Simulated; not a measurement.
# C₂H₄GaN: a spread of methods and bases

Aim: run C₂H₄GaN under a spread of inputs, and see what each costs and gives.

The runs use an electronic-structure code, Gaussian basis; the settings change from run to run.

## (1) The molecule

The geometry comes from an earlier relaxation with PBE0-D4 in a triple-zeta def2 set; it is a stationary point, not always the lowest conformer.

SMILES `[GaH2][C]1=NC1`, 8 atoms, charge 0, spin multiplicity 1.

Atoms are counted from 1 here; the program's logs count them from 0.

Bond lengths: Ga1–C2 1.951 Å, Ga1–H5 1.560 Å, Ga1–H6 1.560 Å, C2–N3 1.257 Å, C2–C4 1.475 Å, N3–C4 1.494 Å, C4–H7 1.086 Å, C4–H8 1.086 Å. Angles: C2–Ga1–H5 117.7°, C2–Ga1–H6 117.7°, H5–Ga1–H6 124.4°, Ga1–C2–N3 146.5°, Ga1–C2–C4 147.8°, N3–C2–C4 65.7°, C2–N3–C4 64.2°, C2–C4–N3 50.1°, C2–C4–H7 120.0°, C2–C4–H8 120.0°, N3–C4–H7 117.0°, N3–C4–H8 117.0°, H7–C4–H8 116.0°.

## (2) B3LYP/aug-cc-pVDZ

Set apart from the defaults: atoms shaken by 0.03 Å.

in.yaml

```yaml
crystal:
  periodic: [false, false, false]
  atoms:
    - {symbol: Ga, position_ang: [-0.811142, 1.553709, -0.237820]}
    - {symbol: C, position_ang: [0.334116, 0.037194, 0.193130]}
    - {symbol: N, position_ang: [1.410470, -0.383528, 0.756041]}
    - {symbol: C, position_ang: [0.618591, -1.369756, 0.032610]}
    - {symbol: H, position_ang: [-0.630247, 2.289192, -1.524700]}
    - {symbol: H, position_ang: [-2.039791, 1.830884, 0.785216]}
    - {symbol: H, position_ang: [1.044340, -1.798286, -0.811192]}
    - {symbol: H, position_ang: [0.076994, -2.126053, 0.727638]}
basis:
  gaussian: {orbitals: aug-cc-pVDZ}
hamiltonian: {xc: {name: B3LYP}}
output: {forces: true}
```

Started as:

```sh
dft run in.yaml --threads 2 --pin off --events-out ev --progress --plain --max-ram 4352MiB
```

Standard output:

```text
Functional definition: B3LYP
  name "B3LYP"
  cite "Stephens, Devlin, Chabalowski & Frisch, J. Phys. Chem. 98, 11623 (1994) doi:10.1021/j100096a001"
  cite "Becke, Phys. Rev. A 38, 3098 (1988) doi:10.1103/PhysRevA.38.3098"
  cite "Lee, Yang & Parr, Phys. Rev. B 37, 785 (1988) doi:10.1103/PhysRevB.37.785"
  cite "Vosko, Wilk & Nusair, Can. J. Phys. 58, 1200 (1980) doi:10.1139/p80-159"
  parameter a0 = 0.2
  parameter ax = 0.72
  parameter ac = 0.81
  exchange = (1 - a0 - ax)*slater_x + ax*b88_x + a0*exact_x
  correlation = (1 - ac)*vwn_rpa_c + ac*lyp_c
1455 factors; integrals over basis functions are off by at most 4.3e-4 eV
mean field evaluation 1: about -55997.3702 eV, gradient 5.4e1 eV
mean field evaluation 2: about -55955.4661 eV, gradient 1.2e2 eV
mean field evaluation 4: about -56004.4218 eV, gradient 1.8e1 eV
mean field evaluation 8: about -56005.0902 eV, gradient 5.6e-1 eV
mean field evaluation 16: about -56005.0909 eV, gradient 2.9e-5 eV
mean field -56005.09092928 eV, -2058.1491300371 hartree, gradient 3.0e-5 eV, S^2 0.000000; 0 other end points of the search recorded, 0 dependent functions left out
the calculation of the forces begins
reference -56005.09127033 eV, -2058.1491425702 hartree; 27, 27 occupied and 114, 114 virtual orbitals, 1455 factors
Total energy: -56005.09127033 eV, -2058.1491425702 hartree
Atom 0 at    -0.811142     1.553709    -0.237820 Å, force    -0.922256    -0.288357     1.431494 eV/Å
Atom 1 at     0.334116     0.037194     0.193130 Å, force     0.810819     0.931769     0.333486 eV/Å
Atom 2 at     1.410470    -0.383528     0.756041 Å, force    -0.150981     1.439447     0.167710 eV/Å
Atom 3 at     0.618591    -1.369756     0.032610 Å, force    -1.892309    -2.690016     2.728465 eV/Å
Atom 4 at    -0.630247     2.289192    -1.524700 Å, force     0.199352     0.559656    -0.980973 eV/Å
Atom 5 at    -2.039791     1.830884     0.785216 Å, force     0.554707    -0.094686    -0.430297 eV/Å
Atom 6 at     1.044340    -1.798286    -0.811192 Å, force     0.755497    -0.800149    -1.997323 eV/Å
Atom 7 at     0.076994    -2.126053     0.727638 Å, force     0.645172     0.942336    -1.252562 eV/Å
Dipole moment:    -0.352005     0.152151    -0.282444 e Å
```

Wall time 4.8 s (2 threads of Intel Xeon at 2.60GHz, shared host).

Largest force 4.273 eV/Å, dipole 2.29 D.

## (3) wB97X-V/def2-mTZVPP

Set apart from the defaults: multiplicity 3, finite nuclei.

in.yaml

```yaml
crystal:
  periodic: [false, false, false]
  atoms:
    - {symbol: Ga, position_ang: [-0.841841, 1.531505, -0.197608]}
    - {symbol: C, position_ang: [0.342244, 0.035454, 0.207982]}
    - {symbol: N, position_ang: [1.407308, -0.338031, 0.761668]}
    - {symbol: C, position_ang: [0.614285, -1.409534, 0.087518]}
    - {symbol: H, position_ang: [-0.626460, 2.281471, -1.548706]}
    - {symbol: H, position_ang: [-2.004684, 1.827155, 0.799458]}
    - {symbol: H, position_ang: [1.015126, -1.811974, -0.838622]}
    - {symbol: H, position_ang: [0.094012, -2.116036, 0.728301]}
basis:
  gaussian: {orbitals: def2-mTZVPP, nuclear_model: gaussian}
magnetization: {spin_polarized: true, initial_magnetization: 2}
hamiltonian: {xc: {name: wB97X-V}}
```

The command is unchanged.

Standard output:

```text
Functional definition: wB97X-V
  name "wB97X-V"
  cite "Mardirossian & Head-Gordon, Phys. Chem. Chem. Phys. 16, 9904 (2014) doi:10.1039/C3CP54374A"
  cite "Becke, J. Chem. Phys. 107, 8554 (1997) doi:10.1063/1.475007"
  cite "Vydrov & Van Voorhis, J. Chem. Phys. 133, 244103 (2010) doi:10.1063/1.3521275"
  parameter omega = 0.3/bohr
  parameter cx = 0.167
  parameter cx1 = 0.603
  parameter cx2 = 1.194
  parameter css0 = 0.556
  parameter css1 = -0.257
  parameter cos0 = 1.219
  parameter cos1 = -1.850
  parameter b = 6.0
  parameter c = 0.01
  exchange = spin_sum(e_x_unif_sr(omega)*poly(b97_u_x, 1 - cx, cx1, cx2)) + cx*exact_x_sr(omega) + exact_x_lr(omega)
  correlation = spin_sum(e_c_pw_same_spin*poly(b97_u_same, css0, css1))
      + integral(e_c_pw_opposite_spin*poly(b97_u_opposite, cos0, cos1)) + vv10(b, c)
1091 factors; integrals over basis functions are off by at most 1.0e-3 eV
257 factors; integrals over basis functions are off by at most 6.8e-6 eV
mean field evaluation 1: about -55981.3696 eV, gradient 4.5e1 eV
mean field evaluation 2: about -55891.1137 eV, gradient 1.1e2 eV
mean field evaluation 4: about -55993.4748 eV, gradient 1.0e1 eV
mean field evaluation 8: about -55994.7376 eV, gradient 6.5e-1 eV
mean field evaluation 16: about -55994.8372 eV, gradient 1.8e-1 eV
mean field evaluation 32: about -55995.2636 eV, gradient 3.3e-6 eV
mean field -55995.26362015 eV, -2057.7879830878 hartree, gradient 3.3e-6 eV, S^2 2.009569; 4 other end points of the search recorded, 0 dependent functions left out
reference -55995.26361823 eV, -2057.7879830170 hartree; 28, 26 occupied and 90, 92 virtual orbitals, 1091 factors
Total energy: -55995.26361823 eV, -2057.7879830170 hartree
```

Wall time 21 s (2 threads of Intel Xeon at 2.60GHz, shared host); peak memory 0.49 GiB.

⟨S²⟩ 2.010.

## (4) B3LYP5/def2-TZVPP

This run has finite nuclei, the search for lower states set to light.

Edit in.yaml of step 3 so:

```diff
@@ -12,4 +12,5 @@
 basis:
-  gaussian: {orbitals: def2-mTZVPP, nuclear_model: gaussian}
-magnetization: {spin_polarized: true, initial_magnetization: 2}
-hamiltonian: {xc: {name: wB97X-V}}
+  gaussian: {orbitals: def2-TZVPP, nuclear_model: gaussian}
+hamiltonian: {xc: {name: B3LYP5}}
+scf: {lower_state_search: light}
+output: {forces: true}
```

Launched as before.

Standard output:

```text
Functional definition: B3LYP5
  name "B3LYP5"
  cite "Stephens, Devlin, Chabalowski & Frisch, J. Phys. Chem. 98, 11623 (1994) doi:10.1021/j100096a001"
  cite "Becke, Phys. Rev. A 38, 3098 (1988) doi:10.1103/PhysRevA.38.3098"
  cite "Lee, Yang & Parr, Phys. Rev. B 37, 785 (1988) doi:10.1103/PhysRevB.37.785"
  cite "Vosko, Wilk & Nusair, Can. J. Phys. 58, 1200 (1980) doi:10.1139/p80-159"
  parameter a0 = 0.2
  parameter ax = 0.72
  parameter ac = 0.81
  exchange = (1 - a0 - ax)*slater_x + ax*b88_x + a0*exact_x
  correlation = (1 - ac)*vwn5_c + ac*lyp_c
1154 factors; their error is unknown
mean field evaluation 1: about -55994.0282 eV, gradient 5.9e1 eV
mean field evaluation 2: about -55951.5797 eV, gradient 1.3e2 eV
mean field evaluation 4: about -56000.7658 eV, gradient 1.6e1 eV
mean field evaluation 8: about -56001.3046 eV, gradient 4.6e-2 eV
mean field evaluation 16: about -56001.4498 eV, gradient 3.9e-4 eV
mean field -56001.44981609 eV, -2058.0153215952 hartree, gradient 2.0e-5 eV, S^2 0.000000; 0 other end points of the search recorded, 0 dependent functions left out
the calculation of the forces begins
reference -56001.45008195 eV, -2058.0153313654 hartree; 27, 27 occupied and 170, 170 virtual orbitals, 1154 factors
Total energy: -56001.45008195 eV, -2058.0153313654 hartree
Atom 0 at    -0.841841     1.531505    -0.197608 Å, force    -0.098688     0.147441    -0.031969 eV/Å
Atom 1 at     0.342244     0.035454     0.207982 Å, force     0.020840     0.110514     0.034109 eV/Å
Atom 2 at     1.407308    -0.338031     0.761668 Å, force     0.199386     0.182653     0.152184 eV/Å
Atom 3 at     0.614285    -1.409534     0.087518 Å, force    -0.109908    -0.454996    -0.151847 eV/Å
Atom 4 at    -0.626460     2.281471    -1.548706 Å, force    -0.008915     0.000452    -0.001325 eV/Å
Atom 5 at    -2.004684     1.827155     0.799458 Å, force    -0.007619     0.002026    -0.005339 eV/Å
Atom 6 at     1.015126    -1.811974    -0.838622 Å, force    -0.026077    -0.003775     0.050835 eV/Å
Atom 7 at     0.094012    -2.116036     0.728301 Å, force     0.030981     0.015685    -0.046648 eV/Å
Dipole moment:    -0.407305     0.118157    -0.216444 e Å
```

Wall time 3.8 s (2 threads of Intel Xeon at 2.60GHz, shared host); peak memory 0.46 GiB.

Largest force 0.492 eV/Å, dipole 2.29 D.

## (5) wB97X/6-31G*

This run has coordinates scaled by 0.96.

in.yaml

```yaml
crystal:
  periodic: [false, false, false]
  atoms:
    - {symbol: Ga, position_ang: [-0.808167, 1.470244, -0.189704]}
    - {symbol: C, position_ang: [0.328554, 0.034035, 0.199663]}
    - {symbol: N, position_ang: [1.351016, -0.324510, 0.731201]}
    - {symbol: C, position_ang: [0.589713, -1.353152, 0.084017]}
    - {symbol: H, position_ang: [-0.601401, 2.190212, -1.486758]}
    - {symbol: H, position_ang: [-1.924497, 1.754069, 0.767479]}
    - {symbol: H, position_ang: [0.974521, -1.739495, -0.805077]}
    - {symbol: H, position_ang: [0.090252, -2.031395, 0.699169]}
basis:
  gaussian: {orbitals: "6-31G*"}
hamiltonian: {xc: {name: wB97X}}
```

Same command.

Standard output:

```text
Functional definition: wB97X
  name "wB97X"
  cite "Chai & Head-Gordon, J. Chem. Phys. 128, 084106 (2008) doi:10.1063/1.2834918"
  cite "Becke, J. Chem. Phys. 107, 8554 (1997) doi:10.1063/1.475007"
  parameter omega = 0.3/bohr
  parameter cx = 0.157706
  parameter cx1 = 0.726479
  parameter cx2 = 1.04760
  parameter cx3 = -5.70635
  parameter cx4 = 13.2794
  parameter css1 = -4.33879
  parameter css2 = 18.2308
  parameter css3 = -31.7430
  parameter css4 = 17.2901
  parameter cos1 = 2.37031
  parameter cos2 = -11.3995
  parameter cos3 = 6.58405
  parameter cos4 = -3.78132
  # The coefficients of nought are those of the uniform gas.
  exchange = spin_sum(e_x_unif_sr(omega)*poly(b97_u_x, 1 - cx, cx1, cx2, cx3, cx4)) + cx*exact_x_sr(omega)
      + exact_x_lr(omega)
  correlation = spin_sum(e_c_pw_same_spin*poly(b97_u_same, 1, css1, css2, css3, css4))
      + integral(e_c_pw_opposite_spin*poly(b97_u_opposite, 1, cos1, cos2, cos3, cos4))
864 factors; integrals over basis functions are off by at most 7.2e-4 eV
227 factors; integrals over basis functions are off by at most 3.1e-6 eV
mean field evaluation 1: about -55993.9662 eV, gradient 3.7e1 eV
mean field evaluation 2: about -55994.4919 eV, gradient 3.8e1 eV
mean field evaluation 4: about -55996.7817 eV, gradient 1.6e0 eV
mean field evaluation 8: about -55996.8840 eV, gradient 1.8e-1 eV
mean field evaluation 16: about -55996.8841 eV, gradient 1.1e-4 eV
mean field -55996.88407387 eV, -2057.8475336634 hartree, gradient 2.9e-5 eV, S^2 0.000000; 0 other end points of the search recorded, 0 dependent functions left out
reference -55996.88403691 eV, -2057.8475323050 hartree; 27, 27 occupied and 61, 61 virtual orbitals, 864 factors
Total energy: -55996.88403691 eV, -2057.8475323050 hartree
```

Run time: 3.3 s. Hardware: 2 threads of Intel Xeon at 2.60GHz, shared host.

## (6) r2SCANh/6-31G

Options: multiplicity 3, restricted open-shell orbitals, the search for lower states set to light.

in.yaml

```yaml
crystal:
  periodic: [false, false, false]
  atoms:
    - {symbol: Ga, position_ang: [-0.841841, 1.531505, -0.197608]}
    - {symbol: C, position_ang: [0.342244, 0.035454, 0.207982]}
    - {symbol: N, position_ang: [1.407308, -0.338031, 0.761668]}
    - {symbol: C, position_ang: [0.614285, -1.409534, 0.087518]}
    - {symbol: H, position_ang: [-0.626460, 2.281471, -1.548706]}
    - {symbol: H, position_ang: [-2.004684, 1.827155, 0.799458]}
    - {symbol: H, position_ang: [1.015126, -1.811974, -0.838622]}
    - {symbol: H, position_ang: [0.094012, -2.116036, 0.728301]}
basis:
  gaussian: {orbitals: 6-31G}
magnetization: {spin_polarized: false, initial_magnetization: 2}
hamiltonian: {xc: {name: r2SCANh}}
scf: {lower_state_search: light}
```

Launched as before.

Standard output:

```text
Functional definition: r2SCANh
  name "r2SCANh"
  cite "Bursch, Neugebauer, Ehlert & Grimme, J. Chem. Phys. 156, 134105 (2022) doi:10.1063/5.0086040"
  cite "Furness, Kaplan, Ning, Perdew & Sun, J. Phys. Chem. Lett. 11, 8208 (2020) doi:10.1021/acs.jpclett.0c02405"
  cite "Furness, Kaplan, Ning, Perdew & Sun, J. Phys. Chem. Lett. 11, 9248 (2020) doi:10.1021/acs.jpclett.0c03077"
  parent r2scan
  parameter a = 0.1
  parameter k0 = 0.174
  parameter k1 = 0.065
  parameter a1 = 4.9479
  exchange = (1 - a)*r2scan_x(k0 = k0, k1 = k1, a1 = a1) + a*exact_x
  correlation = r2scan_c
764 factors; integrals over basis functions are off by at most 6.3e-4 eV
mean field evaluation 1: about -55973.4118 eV, gradient 5.6e1 eV
mean field evaluation 2: about -55973.4555 eV, gradient 5.6e1 eV
mean field evaluation 4: about -55983.5181 eV, gradient 3.0e1 eV
mean field evaluation 8: about -55977.3150 eV, gradient 3.5e1 eV
mean field evaluation 16: about -55986.4508 eV, gradient 2.3e0 eV
mean field evaluation 32: about -55986.3745 eV, gradient 4.1e0 eV
mean field evaluation 64: about -55985.7942 eV, gradient 2.1e0 eV
mean field evaluation 96: about -55986.3955 eV, gradient 3.5e-2 eV
mean field -55986.47788955 eV, -2057.4651134434 hartree, gradient 6.7e-6 eV, S^2 2.000000; 9 other end points of the search recorded, 0 dependent functions left out
reference -55986.47790869 eV, -2057.4651141466 hartree; 28, 26 occupied and 36, 38 virtual orbitals, 764 factors
Total energy: -55986.47790869 eV, -2057.4651141466 hartree
```

Wall time 14 s (2 threads of Intel Xeon at 2.60GHz, shared host).

## (7) wPBEh/cc-pVTZ-DK

Edit in.yaml of step 6 so:

```diff
@@ -12,5 +12,4 @@
 basis:
-  gaussian: {orbitals: 6-31G}
-magnetization: {spin_polarized: false, initial_magnetization: 2}
-hamiltonian: {xc: {name: r2SCANh}}
-scf: {lower_state_search: light}
+  gaussian: {orbitals: cc-pVTZ-DK}
+hamiltonian: {xc: {name: wPBEh}}
+output: {forces: true}
```

Launched as before.

Standard output:

```text
Functional definition: wPBEh
  name "wPBEh"
  cite "Heyd, Scuseria & Ernzerhof, J. Chem. Phys. 118, 8207 (2003) doi:10.1063/1.1564060"
  cite "Krukau, Vydrov, Izmaylov & Scuseria, J. Chem. Phys. 125, 224106 (2006) doi:10.1063/1.2404663"
  cite "Heyd & Scuseria, J. Chem. Phys. 120, 7274 (2004) doi:10.1063/1.1668634"
  cite "Ernzerhof & Perdew, J. Chem. Phys. 109, 3313 (1998) doi:10.1063/1.476928"
  cite "Perdew, Burke & Ernzerhof, Phys. Rev. Lett. 77, 3865 (1996) doi:10.1103/PhysRevLett.77.3865"
  parent pbe
  parameter a = 0.25
  parameter omega = 0.11/bohr
  exchange = wpbe_x - a*pbe_x_sr(omega) + a*exact_x_sr(omega)
  correlation = pbe_c
1180 factors; their error is unknown
105 factors; integrals over basis functions are off by at most 3.8e-7 eV
mean field evaluation 1: about -56508.1227 eV, gradient 5.2e1 eV
mean field evaluation 2: about -56474.1966 eV, gradient 1.1e2 eV
mean field evaluation 4: about -56513.5631 eV, gradient 1.5e1 eV
mean field evaluation 8: about -56514.0321 eV, gradient 6.1e-2 eV
mean field evaluation 16: about -56514.2527 eV, gradient 2.2e-5 eV
mean field -56514.25268103 eV, -2076.8604792914 hartree, gradient 2.2e-5 eV, S^2 0.000000; 0 other end points of the search recorded, 0 dependent functions left out
the calculation of the forces begins
reference -56514.25272440 eV, -2076.8604808854 hartree; 27, 27 occupied and 162, 162 virtual orbitals, 1180 factors
Total energy: -56514.25272440 eV, -2076.8604808854 hartree
Relativity: scalar
Atom 0 at    -0.841841     1.531505    -0.197608 Å, force    -0.021656     0.030665    -0.009302 eV/Å
Atom 1 at     0.342244     0.035454     0.207982 Å, force    -0.064683     0.055075    -0.026897 eV/Å
Atom 2 at     1.407308    -0.338031     0.761668 Å, force     0.018768     0.058901     0.021980 eV/Å
Atom 3 at     0.614285    -1.409534     0.087518 Å, force    -0.040876    -0.060179    -0.034624 eV/Å
Atom 4 at    -0.626460     2.281471    -1.548706 Å, force    -0.026268    -0.086594     0.153260 eV/Å
Atom 5 at    -2.004684     1.827155     0.799458 Å, force     0.129321    -0.034182    -0.113609 eV/Å
Atom 6 at     1.015126    -1.811974    -0.838622 Å, force    -0.014467     0.012175     0.034000 eV/Å
Atom 7 at     0.094012    -2.116036     0.728301 Å, force     0.019861     0.024139    -0.024810 eV/Å
Dipole moment:    -0.400716     0.120933    -0.212032 e Å
```

Wall time 4.6 s (2 threads of Intel Xeon at 2.60GHz, shared host); peak memory 0.49 GiB.

Largest force 0.178 eV/Å, dipole 2.25 D.

## (8) wB97/ANO-RCC-VTZP

Set apart from the defaults: multiplicity 3, finite nuclei, the search for lower states set to light.

Edit in.yaml of step 7 so:

```diff
@@ -12,4 +12,6 @@
 basis:
-  gaussian: {orbitals: cc-pVTZ-DK}
-hamiltonian: {xc: {name: wPBEh}}
+  gaussian: {orbitals: ANO-RCC-VTZP, nuclear_model: gaussian}
+magnetization: {spin_polarized: true, initial_magnetization: 2}
+hamiltonian: {xc: {name: wB97}}
+scf: {lower_state_search: light}
 output: {forces: true}
```

The command is unchanged.

Standard output:

```text
Functional definition: wB97
  name "wB97"
  cite "Chai & Head-Gordon, J. Chem. Phys. 128, 084106 (2008) doi:10.1063/1.2834918"
  cite "Becke, J. Chem. Phys. 107, 8554 (1997) doi:10.1063/1.475007"
  parameter omega = 0.4/bohr
  parameter cx1 = 1.13116
  parameter cx2 = -2.74915
  parameter cx3 = 12.0900
  parameter cx4 = -5.71642
  parameter css1 = -2.55352
  parameter css2 = 11.8926
  parameter css3 = -26.9452
  parameter css4 = 17.0927
  parameter cos1 = 3.99051
  parameter cos2 = -17.0066
  parameter cos3 = 1.07292
  parameter cos4 = 8.88211
  # The coefficients of nought are those of the uniform gas.
  exchange = spin_sum(e_x_unif_sr(omega)*poly(b97_u_x, 1, cx1, cx2, cx3, cx4)) + exact_x_lr(omega)
  correlation = spin_sum(e_c_pw_same_spin*poly(b97_u_same, 1, css1, css2, css3, css4))
      + integral(e_c_pw_opposite_spin*poly(b97_u_opposite, 1, cos1, cos2, cos3, cos4))
1323 factors; their error is unknown
444 factors; integrals over basis functions are off by at most 4.0e-5 eV
mean field evaluation 1: about -56521.4198 eV, gradient 3.1e1 eV
mean field evaluation 2: about -56521.7575 eV, gradient 3.6e1 eV
mean field evaluation 4: about -56525.6020 eV, gradient 2.3e0 eV
mean field evaluation 8: about -56525.6621 eV, gradient 1.7e-1 eV
mean field evaluation 16: about -56525.6360 eV, gradient 4.4e-3 eV
mean field evaluation 32: about -56525.6360 eV, gradient 4.2e-5 eV
mean field -56525.63596312 eV, -2077.2788071924 hartree, gradient 2.9e-6 eV, S^2 2.012290; 4 other end points of the search recorded, 0 dependent functions left out
the calculation of the forces begins
reference -56525.63594830 eV, -2077.2788066480 hartree; 28, 26 occupied and 161, 163 virtual orbitals, 1323 factors
Total energy: -56525.63594830 eV, -2077.2788066480 hartree
Relativity: scalar
Atom 0 at    -0.841841     1.531505    -0.197608 Å, force    -0.123361    -0.586719    -0.188573 eV/Å
Atom 1 at     0.342244     0.035454     0.207982 Å, force    -3.394591     4.487870    -1.126270 eV/Å
Atom 2 at     1.407308    -0.338031     0.761668 Å, force     2.089693    -2.237299     0.801029 eV/Å
Atom 3 at     0.614285    -1.409534     0.087518 Å, force     1.440382    -1.749946     0.503083 eV/Å
Atom 4 at    -0.626460     2.281471    -1.548706 Å, force    -0.046906    -0.001036     0.287611 eV/Å
Atom 5 at    -2.004684     1.827155     0.799458 Å, force     0.222540     0.090868    -0.164636 eV/Å
Atom 6 at     1.015126    -1.811974    -0.838622 Å, force    -0.061574     0.008445    -0.111351 eV/Å
Atom 7 at     0.094012    -2.116036     0.728301 Å, force    -0.126184    -0.012182    -0.000894 eV/Å
Dipole moment:    -0.276131    -0.145581    -0.190537 e Å
```

It took 73 s on 2 threads of Intel Xeon at 2.60GHz, shared host; peak memory 0.94 GiB.

Largest force 5.739 eV/Å, dipole 1.76 D, ⟨S²⟩ 2.012.

(Part 1 of 2 ends here.)
